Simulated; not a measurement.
**C₂H₄BClO: one molecule under many settings**

Aim: run C₂H₄BClO under a spread of inputs, and see what each costs and gives.

Program: an electronic-structure code, Gaussian basis. Level of theory: the settings change from run to run. These are calculated values, not measurements.

## (1) The geometry

An earlier PBE0-D4 in a triple-zeta def2 set relaxation fixed the geometry.

SMILES `ClC1CBO1`, 9 atoms, charge 0, spin multiplicity 1.

Atoms are counted from 1 here; the program's logs count them from 0.

Bond lengths: Cl1–C2 1.770 Å, C2–C3 1.528 Å, C2–O5 1.433 Å, C2–H6 1.089 Å, C3–B4 1.577 Å, C3–H7 1.090 Å, C3–H8 1.090 Å, B4–O5 1.372 Å, B4–H9 1.191 Å. Angles: Cl1–C2–C3 116.7°, Cl1–C2–O5 111.6°, Cl1–C2–H6 106.6°, C3–C2–O5 94.4°, C3–C2–H6 116.9°, O5–C2–H6 110.2°, C2–C3–B4 79.9°, C2–C3–H7 113.2°, C2–C3–H8 115.6°, B4–C3–H7 115.7°, B4–C3–H8 120.2°, H7–C3–H8 109.4°, C3–B4–O5 94.8°, C3–B4–H9 140.6°, O5–B4–H9 124.7°, C2–O5–B4 90.7°.

## (2) PBE-QIDH/aug-cc-pVDZ

This run has atoms shaken by 0.08 Å, density fitting with cc-pVTZ-jkfit.

Input file in.yaml:

```yaml
crystal:
  periodic: [false, false, false]
  atoms:
    - {symbol: Cl, position_ang: [-1.956065, -0.960202, 0.869175]}
    - {symbol: C, position_ang: [-0.823222, 0.122771, 0.049553]}
    - {symbol: C, position_ang: [0.636291, 0.264263, 0.570867]}
    - {symbol: B, position_ang: [0.914245, -0.279247, -0.918817]}
    - {symbol: O, position_ang: [-0.441203, -0.390515, -1.200081]}
    - {symbol: H, position_ang: [-1.448891, 1.064692, -0.236672]}
    - {symbol: H, position_ang: [0.786218, -0.394896, 1.480664]}
    - {symbol: H, position_ang: [0.864892, 1.318133, 0.772669]}
    - {symbol: H, position_ang: [1.822270, -0.440334, -1.613750]}
basis:
  gaussian: {orbitals: aug-cc-pVDZ, fitting: {mean_field: cc-pVTZ-jkfit}}
hamiltonian: {xc: {name: PBE-QIDH}}
output: {forces: true}
```

Launch:

```
dft run in.yaml --threads 2 --pin off --events-out ev --progress --plain --max-ram 4352MiB
```

Standard output, cut to the lines that bear on the results:

```text
Functional definition: PBE-QIDH
  name "PBE-QIDH"
  cite "Brémond, Sancho-García, Pérez-Jiménez & Adamo, J. Chem. Phys. 141, 031101 (2014) doi:10.1063/1.4890314"
  cite "Perdew, Burke & Ernzerhof, Phys. Rev. Lett. 77, 3865 (1996) doi:10.1103/PhysRevLett.77.3865"
[...]
557 factors; integrals over basis functions are off by at most 2.6e-1 eV
[...]
mean field -17364.51665709 eV, -638.1342170561 hartree, gradient 2.3e-6 eV, S^2 0.000000; 0 other end points of the search recorded, 0 dependent functions left out
9 core orbitals not correlated: weight in the atoms' cores, before any rotation towards them, 1.000 or more for the frozen orbitals, at most 0.000 for the correlated occupied ones
reference -17364.51667746 eV, -638.1342178044 hartree; 14, 14 occupied and 132, 132 virtual orbitals, 557 factors
second order -21.93366320 eV of doubles, -0.00000000 eV of singles
[...]
Total energy: -17371.82789853 eV, -638.4029002230 hartree
Atom 0 at    -1.956065    -0.960202     0.869175 Å, force     0.148653    -0.127766     0.251227 eV/Å
Atom 1 at    -0.823222     0.122771     0.049553 Å, force    -1.086711     2.236653    -0.782794 eV/Å
Atom 2 at     0.636291     0.264263     0.570867 Å, force    -1.016566    -0.624542     0.688921 eV/Å
Atom 3 at     0.914245    -0.279247    -0.918817 Å, force    -1.280441     0.468090     1.549560 eV/Å
Atom 4 at    -0.441203    -0.390515    -1.200081 Å, force     0.943361    -0.969544    -1.220480 eV/Å
Atom 5 at    -1.448891     1.064692    -0.236672 Å, force     1.225500    -1.323816     1.205544 eV/Å
Atom 6 at     0.786218    -0.394896     1.480664 Å, force     0.166050     0.816574    -1.092328 eV/Å
Atom 7 at     0.864892     1.318133     0.772669 Å, force     0.264051    -0.199756     0.183334 eV/Å
Atom 8 at     1.822270    -0.440334    -1.613750 Å, force     0.636102    -0.275892    -0.782984 eV/Å
Dipole moment:     0.343255     0.307978     0.068129 e Å
```

Wall time 9 s (2 threads of Arm Neoverse V2, shared host); peak memory 0.31 GiB.

Largest force 2.607 eV/Å, dipole 2.24 D.

## (3) SPW92/def2-TZVP

Options: atoms shaken by 0.08 Å, density fitting with def2-universal-jkfit.

Input file in.yaml:

```yaml
crystal:
  periodic: [false, false, false]
  atoms:
    - {symbol: Cl, position_ang: [-1.984672, -0.986228, 1.036902]}
    - {symbol: C, position_ang: [-0.747173, 0.067371, 0.173853]}
    - {symbol: C, position_ang: [0.534275, 0.277943, 0.635728]}
    - {symbol: B, position_ang: [0.759771, -0.228739, -0.771256]}
    - {symbol: O, position_ang: [-0.503494, -0.382930, -1.142578]}
    - {symbol: H, position_ang: [-1.437439, 0.981238, -0.014546]}
    - {symbol: H, position_ang: [0.666274, -0.484949, 1.361583]}
    - {symbol: H, position_ang: [0.867200, 1.193029, 0.805673]}
    - {symbol: H, position_ang: [1.883267, -0.675035, -1.632673]}
basis:
  gaussian: {orbitals: def2-TZVP, fitting: {mean_field: def2-universal-jkfit}}
hamiltonian: {xc: {name: SPW92}}
output: {forces: true}
```

The command is unchanged.

Standard output, cut to the lines that bear on the results:

```text
Functional definition: SPW92
  name "SPW92"
  cite "Dirac, Proc. Camb. Phil. Soc. 26, 376 (1930) doi:10.1017/S0305004100016108"
  cite "Slater, Phys. Rev. 81, 385 (1951) doi:10.1103/PhysRev.81.385"
  cite "Perdew & Wang, Phys. Rev. B 45, 13244 (1992) doi:10.1103/PhysRevB.45.13244"
[...]
502 factors; integrals over basis functions are off by at most 8.8e-1 eV
[...]
mean field -17303.54270310 eV, -635.8934655765 hartree, gradient 7.3e-5 eV, S^2 0.000000; 0 other end points of the search recorded, 0 dependent functions left out
[...]
reference -17303.54274124 eV, -635.8934669781 hartree; 23, 23 occupied and 162, 162 virtual orbitals, 502 factors
Total energy: -17303.54274124 eV, -635.8934669781 hartree
Atom 0 at    -1.984672    -0.986228     1.036902 Å, force     1.093447     0.124149    -0.233380 eV/Å
Atom 1 at    -0.747173     0.067371     0.173853 Å, force    -8.282769     2.744655    -1.481144 eV/Å
Atom 2 at     0.534275     0.277943     0.635728 Å, force     1.340895    -3.776124     0.418010 eV/Å
Atom 3 at     0.759771    -0.228739    -0.771256 Å, force     5.176712    -2.092874    -3.601703 eV/Å
Atom 4 at    -0.503494    -0.382930    -1.142578 Å, force    -0.621463    -1.170184    -0.349282 eV/Å
Atom 5 at    -1.437439     0.981238    -0.014546 Å, force     1.015542    -0.766402     0.662340 eV/Å
Atom 6 at     0.666274    -0.484949     1.361583 Å, force     1.209439    -0.648301     1.288471 eV/Å
Atom 7 at     0.867200     1.193029     0.805673 Å, force     1.406872     4.345306     1.476290 eV/Å
Atom 8 at     1.883267    -0.675035    -1.632673 Å, force    -2.338676     1.239775     1.820397 eV/Å
Dipole moment:     0.219928     0.361376     0.185819 e Å
```

It took 1.4 s on 2 threads of Arm Neoverse V2, shared host.

Largest force 8.850 eV/Å, dipole 2.22 D.

## (4) PBE-QIDH/def2-SVPD

Options: a grid of angular degree 11, a point charge of 2.00 e beside it, relativity set to none.

Input file in.yaml:

```yaml
crystal:
  periodic: [false, false, false]
  atoms:
    - {symbol: Cl, position_ang: [-1.971145, -0.933532, 0.931444]}
    - {symbol: C, position_ang: [-0.871083, 0.121361, 0.030995]}
    - {symbol: C, position_ang: [0.550954, 0.254658, 0.573893]}
    - {symbol: B, position_ang: [0.857101, -0.325333, -0.860392]}
    - {symbol: O, position_ang: [-0.461646, -0.476262, -1.205952]}
    - {symbol: H, position_ang: [-1.413603, 1.046307, -0.159512]}
    - {symbol: H, position_ang: [0.757027, -0.415099, 1.408496]}
    - {symbol: H, position_ang: [0.863477, 1.265604, 0.834462]}
    - {symbol: H, position_ang: [1.777418, -0.584104, -1.570535]}
basis:
  gaussian: {orbitals: def2-SVPD, final_grid: {core_spheres: 5, valence_spheres: 4, degree: 11}, point_charges: [{charge: 2.00, position_ang: [4.700, -0.951, 0.493]}]}
hamiltonian: {xc: {name: PBE-QIDH}, pseudopotentials: {relativity: none}}
```

Same command.

Standard output, cut to the lines that bear on the results:

```text
Functional definition: PBE-QIDH
  name "PBE-QIDH"
  cite "Brémond, Sancho-García, Pérez-Jiménez & Adamo, J. Chem. Phys. 141, 031101 (2014) doi:10.1063/1.4890314"
  cite "Perdew, Burke & Ernzerhof, Phys. Rev. Lett. 77, 3865 (1996) doi:10.1103/PhysRevLett.77.3865"
[...]
1386 factors; integrals over basis functions are off by at most 8.6e-4 eV
[...]
mean field -17357.10966491 eV, -637.8620151140 hartree, gradient 3.5e-6 eV, S^2 0.000000; 0 other end points of the search recorded, 0 dependent functions left out
9 core orbitals not correlated: weight in the atoms' cores, before any rotation towards them, 1.000 or more for the frozen orbitals, at most 0.000 for the correlated occupied ones
reference -17357.10967907 eV, -637.8620156344 hartree; 14, 14 occupied and 119, 119 virtual orbitals, 1386 factors
second order -21.91958385 eV of doubles, -0.00000000 eV of singles
Total energy: -17364.41620702 eV, -638.1305255841 hartree
```

Wall time 2.8 s (2 threads of Arm Neoverse V2, shared host); peak memory 0.33 GiB.

## (5) RPBE/STO-3G

Options: charge +1, multiplicity 2, a grid of angular degree 47, D3(BJ) with three-body dispersion, high accuracy.

Changes to in.yaml since step 4:

```diff
@@ -13,3 +13,6 @@
 basis:
-  gaussian: {orbitals: def2-SVPD, final_grid: {core_spheres: 5, valence_spheres: 4, degree: 11}, point_charges: [{charge: 2.00, position_ang: [4.700, -0.951, 0.493]}]}
-hamiltonian: {xc: {name: PBE-QIDH}, pseudopotentials: {relativity: none}}
+  gaussian: {orbitals: STO-3G, final_grid: {core_spheres: 20, valence_spheres: 16, degree: 47}}
+total_charge: 1
+magnetization: {spin_polarized: true, initial_magnetization: 1}
+hamiltonian: {xc: {name: RPBE}, dispersion: d3bjatm}
+accuracy: high
```

Launched as before.

Standard output:

```text
Functional definition: RPBE
  name "RPBE"
  cite "Hammer, Hansen & Nørskov, Phys. Rev. B 59, 7413 (1999) doi:10.1103/PhysRevB.59.7413"
  cite "Perdew, Burke & Ernzerhof, Phys. Rev. Lett. 77, 3865 (1996) doi:10.1103/PhysRevLett.77.3865"
  parameter kappa = 0.804
  parameter beta = 0.06672455060314922
  exchange = rpbe_x(kappa = kappa, mu = beta*pi^2/3)
  correlation = pbe_c(beta = beta)
709 factors; integrals over basis functions are off by at most 3.7e-8 eV
mean field evaluation 1: about -17175.7132 eV, gradient 1.7e1 eV
mean field evaluation 2: about -17151.6389 eV, gradient 6.9e1 eV
mean field evaluation 4: about -17174.8685 eV, gradient 1.7e1 eV
mean field evaluation 8: about -17177.5771 eV, gradient 1.8e-1 eV
mean field evaluation 16: about -17177.5776 eV, gradient 2.1e-8 eV
mean field evaluation 32: about -17177.3713 eV, gradient 4.7e-1 eV
mean field -17177.57759193 eV, -631.2643331232 hartree, gradient 2.1e-8 eV, S^2 0.750783; 6 other end points of the search recorded, 0 dependent functions left out
reference -17177.57759407 eV, -631.2643332020 hartree; 23, 22 occupied and 10, 11 virtual orbitals, 709 factors
Total energy: -17178.59000765 eV, -631.3015387146 hartree
```

Run time: 3.8 s. Hardware: 2 threads of Arm Neoverse V2, shared host.

⟨S²⟩ 0.751.

## (6) B2PLYP/def2-mTZVPP

Options: the search for lower states set to light.

Changes to in.yaml since step 5:

```diff
@@ -13,6 +13,5 @@
 basis:
-  gaussian: {orbitals: STO-3G, final_grid: {core_spheres: 20, valence_spheres: 16, degree: 47}}
-total_charge: 1
-magnetization: {spin_polarized: true, initial_magnetization: 1}
-hamiltonian: {xc: {name: RPBE}, dispersion: d3bjatm}
-accuracy: high
+  gaussian: {orbitals: def2-mTZVPP}
+hamiltonian: {xc: {name: B2PLYP}}
+scf: {lower_state_search: light}
+output: {forces: true}
```

Same command.

Standard output, cut to the lines that bear on the results:

```text
Functional definition: B2PLYP
  name "B2PLYP"
  cite "Grimme, J. Chem. Phys. 124, 034108 (2006) doi:10.1063/1.2148954"
  cite "Becke, Phys. Rev. A 38, 3098 (1988) doi:10.1103/PhysRevA.38.3098"
  cite "Lee, Yang & Parr, Phys. Rev. B 37, 785 (1988) doi:10.1103/PhysRevB.37.785"
[...]
1174 factors; integrals over basis functions are off by at most 1.2e-3 eV
[...]
mean field -17372.32014643 eV, -638.4209899998 hartree, gradient 7.3e-6 eV, S^2 0.000000; 0 other end points of the search recorded, 0 dependent functions left out
9 core orbitals not correlated: weight in the atoms' cores, before any rotation towards them, 1.000 or more for the frozen orbitals, at most 0.000 for the correlated occupied ones
reference -17372.32030936 eV, -638.4209959874 hartree; 14, 14 occupied and 105, 105 virtual orbitals, 1174 factors
second order -24.38666566 eV of doubles, -0.00000000 eV of singles
[...]
Total energy: -17378.90470909 eV, -638.6629682144 hartree
Atom 0 at    -1.971145    -0.933532     0.931444 Å, force    -0.357278    -0.341535     0.272325 eV/Å
Atom 1 at    -0.871083     0.121361     0.030995 Å, force    -0.156058     0.611530     0.152118 eV/Å
Atom 2 at     0.550954     0.254658     0.573893 Å, force     0.239203     0.026199     0.157672 eV/Å
Atom 3 at     0.857101    -0.325333    -0.860392 Å, force     0.425807    -0.082550    -0.227058 eV/Å
Atom 4 at    -0.461646    -0.476262    -1.205952 Å, force    -0.016612    -0.188095    -0.416130 eV/Å
Atom 5 at    -1.413603     1.046307    -0.159512 Å, force     0.052725    -0.072622    -0.014988 eV/Å
Atom 6 at     0.757027    -0.415099     1.408496 Å, force    -0.017924     0.041346    -0.026417 eV/Å
Atom 7 at     0.863477     1.265604     0.834462 Å, force    -0.032113    -0.035163    -0.011833 eV/Å
Atom 8 at     1.777418    -0.584104    -1.570535 Å, force    -0.137750     0.040892     0.114311 eV/Å
Dipole moment:     0.287688     0.337162     0.126695 e Å
```

Wall time 8.5 s (2 threads of Arm Neoverse V2, shared host); peak memory 0.46 GiB.

Largest force 0.649 eV/Å, dipole 2.21 D.

(Continued in part 2 of 2.)
